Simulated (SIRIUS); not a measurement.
The system is MnSe.

```
Se Mn
1.0
     0.00000    2.73429    2.73429
     2.73429    0.00000    2.73429
     2.73429    2.73429    0.00000
Se Mn
1 1
Direct
  0.50000 0.50000 0.50000
  0.00000 0.00000 0.00000
```

The cell is a database's computed one.

* Program: SIRIUS 7.12.0
* Task: single point
* Functional: PBEsol
* Potentials or basis: all-electron FP-LAPW
* Cutoff: 183 eV
* Basis: apw+lo standard
* k mesh: 8 × 8 × 8
* Occupations: fermi-dirac, width 0.05 eV
* Spin: collinear spin, ferromagnetic start
* Starting moments: [0.0, 4.0] μB

On this cell: largest force zero by symmetry; net moment 4.68 μB per cell; site moments Se +0.11; Mn +4.25 μB; band gap on the k mesh none (metal or under the smearing width).

The same run follows on a disturbed copy (atoms moved at random):

```
CELL_PARAMETERS angstrom
0.00000 2.73429 2.73429
2.73429 0.00000 2.73429
2.73429 2.73429 0.00000
ATOMIC_POSITIONS crystal
Se 0.49184 0.49305 0.52051
Mn 0.00102 0.01316 0.98315
```

What changes?

The energy (extrapolated to zero smearing) moves by +7.3 meV/atom; largest force 0.250 eV/Å; net moment 4.68 μB per cell; site moments Se +0.11; Mn +4.24 μB; band gap on the k mesh none (metal or under the smearing width).

Forces in eV/Å, atoms in the order of the input:
```
Se  -0.095 -0.160  0.167
Mn   0.075  0.124 -0.130
```


Caveats: a cell with one magnetic atom can't hold antiferromagnetic order, which such compounds often take; semilocal functionals often make such compounds metallic where correlation or magnetic order opens a gap, which also shifts bond lengths.

Of two timed runs behind this (PBEsol single point; inputs of 2 atoms), the shorter needed 1.9 min of wall time and the longer 6 min, on one thread of Intel Xeon Platinum 8259CL (Skylake/Cascade Lake). The hosts were shared with other jobs.
